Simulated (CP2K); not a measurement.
Crystal: CrSBr.

```
Br Cr S
1.0
     3.54046    0.00000    0.00000
     0.00000    4.75547    0.00000
     0.00000    0.00000    8.39404
Br Cr S
2 2 2
Cartesian
  1.7702 2.3777 2.8040
  0.0000 0.0000 5.5901
  0.0000 2.3777 1.0178
  1.7702 0.0000 7.3762
  0.0000 0.0000 0.5918
  1.7702 2.3777 7.8023
```

The cell is a database's computed one.

Base run:

| Item | Value |
| --- | --- |
| Program | CP2K 2026.2 |
| Functional | r2SCAN |
| Potentials or basis | POTENTIAL_UZH Br GTH-SCAN-q7, Cr GTH-SCAN-q14, S GTH-SCAN-q6; TZVP-MOLOPT-SCAN-GTH basis |
| Density cutoff | 9184 eV |
| k mesh | 8 × 6 × 3 |
| Occupations | fermi-dirac, width 0.05 eV |
| Spin | collinear spin, ferromagnetic start |
| Starting moments | [0.0, 0.0, 3.0, 3.0, 0.0, 0.0] μB |


Problem. The run is repeated on the same cell with these changes: functional from r2SCAN to TASK. What comes out?

Solution. Band gap on the k mesh 0.60 eV, direct; net moment 6.00 μB per cell; site moments Br -0.15; Cr +3.69; S -0.54 μB.

Caveats: the basis of atomic orbitals isn't converged, which shifts pressures, moduli and gaps; only a ferromagnetic start was run, and an antiferromagnetic order may lie lower in energy; the mesh misses the band edges, which the band path finds closer together (some runs).

Not every run made on this cell is shown here.

Wall-clock times with 6 atoms in the input: TASK band structure, 86 s on 3 MPI ranks of Arm Neoverse V2; r2SCAN band structure, 2.5 min on 4 MPI ranks of AMD EPYC 7R43 (Zen 3). Launch command of the longer: `OMP_NUM_THREADS=1 mpirun -n 4 cp2k.psmp -i crsbr_bands.inp -o crsbr_bands.out`. The times give a sense of scale, and aren't a controlled comparison. The hosts were shared with other jobs, which can slow a run.
